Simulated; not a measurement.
# Cs: a test of stability by relaxation

Aim: for Cs, relax the cell, break the symmetry and see whether a relaxation comes back and disturb the structure and relax it again.

Program: an electronic-structure code. Level of theory: DFT r2SCAN, scalar-relativistic, plane waves, PAW. These are calculated values, not measurements.

1 further run of the same task is left out (it didn't finish).

## (1) The starting structure

The structure is monoclinic, space group C2/m (No. 12). Conventional cell: a = 6.038 Å, b = 8.676 Å, c = 5.110 Å, α = 90.00°, β = 120.26°, γ = 90.00°.

Structure file:

```
Cs
1.0
     3.01901   -4.33813    0.00000
     3.01901    4.33813    0.00000
    -2.57494    0.00000    4.41389
Cs
1
Direct
  0.00000 0.00000 0.50000
```

Source of the structure: the Materials Project (structure only).

## (2) A first look at the start

Input file input.yaml:

```yaml
crystal:
  lattice:
    - [3.019011, -4.338132, 0.0]
    - [3.019011, 4.338132, 0.0]
    - [-2.574936, 0.0, 4.413887]
  atoms:
    - { symbol: Cs, position: [0.0, 0.0, 0.5] }
basis:
  ecutwfc: 500
kpoints:
  mp_grid: { grid: [4, 4, 4] }
hamiltonian:
  xc: r2scan
scf:
  occupations: { method: gaussian, width: 0.1 }
output:
  forces: true
  stress: true
  eigenvalues: true
```

Launch:

```
$ dft run input.yaml --threads 1 --pin off --max-ram 2560MiB --backend cpu --events-out ev --progress --plain --runs-dir out
```

Standard output, cut to the lines that bear on the results:

```text
Warning: RAYON_NUM_THREADS=1 ignored (pool sized by the plan → 1); use --threads N
[...]
Pseudopotentials: kind: paw
Pseudopotential: Cs, paw, valence charge 9, recommended cutoff 500 eV (meta_gga), Cs.paw
Functional definition: r2SCAN
[...]
Crystal: 1 atoms, lattice volume = 115.616 Å³
Basis set: ecut = 500 eV, 2953 PW (Γ), exchange–correlation on 160×160×160 points (64 copies of the dense FFT grid, shifted against one another)
Bands: 9, of which v1, the nominal top of the filled ones, is band 5 counted from 1 (4 counted from 0)
Symmetry: 4 space group operations
Space group: C2/m (ITA 12), of the structure as read, at distance tolerance 4.9e-5 Å
k-points: 24 of 64
[...]
SCF iter   6: F=-5685.882578 eV  HF=-5685.882578 eV  |F-HF|=2.83e-8  |Δ(HF+E_count)|=   2.17e-7  Δρ=4.58e-6  dr2=8.20e-8  dr2_τ=3.62e-10  ethr=1.11e-9  ⟨swp⟩=7.8  Hψ=1319  notcnv=0
[...]
SCF converged after 6 iterations
Free energy (F): -5685.882578 eV
[...]
E sigma→0 (E₀):  -5685.874747 eV
Entropy (-TS):   -0.015662 eV (-15.662 meV/atom)
Fermi energy:    2.327823 eV
[...]
--- Forces (eV/Å), atoms counted from 1 ---
  atom   1  Cs     0.00000000     0.00000000     0.00000000
[...]
--- Stress (GPa, compression-positive) ---
        0.177665       0.000000       0.105519
        0.000000       0.179661       0.000000
        0.105519       0.000000       0.157518
  P = ⅓ Tr σ = 0.1716 GPa (1.716 kbar)
--- Band table (eV; the first three rows and the last of 24) ---
  k-point 0: bands = ["-22.5023", "-8.8865", "-8.8832", "-8.8765", "0.5279", "4.8378", "5.0018", "5.3155", "5.9496"]
[...]
```

Run time: 6.3 s. Hardware: 1 thread of Arm Neoverse V1, shared host; peak memory 0.59 GiB.

The probe gives pressure 0.2 GPa, largest force 0.00 eV/Å, gap on this mesh none (metal). By this gap the next run takes a mesh of 10×10×10.

(Continued in part 2 of 4.)
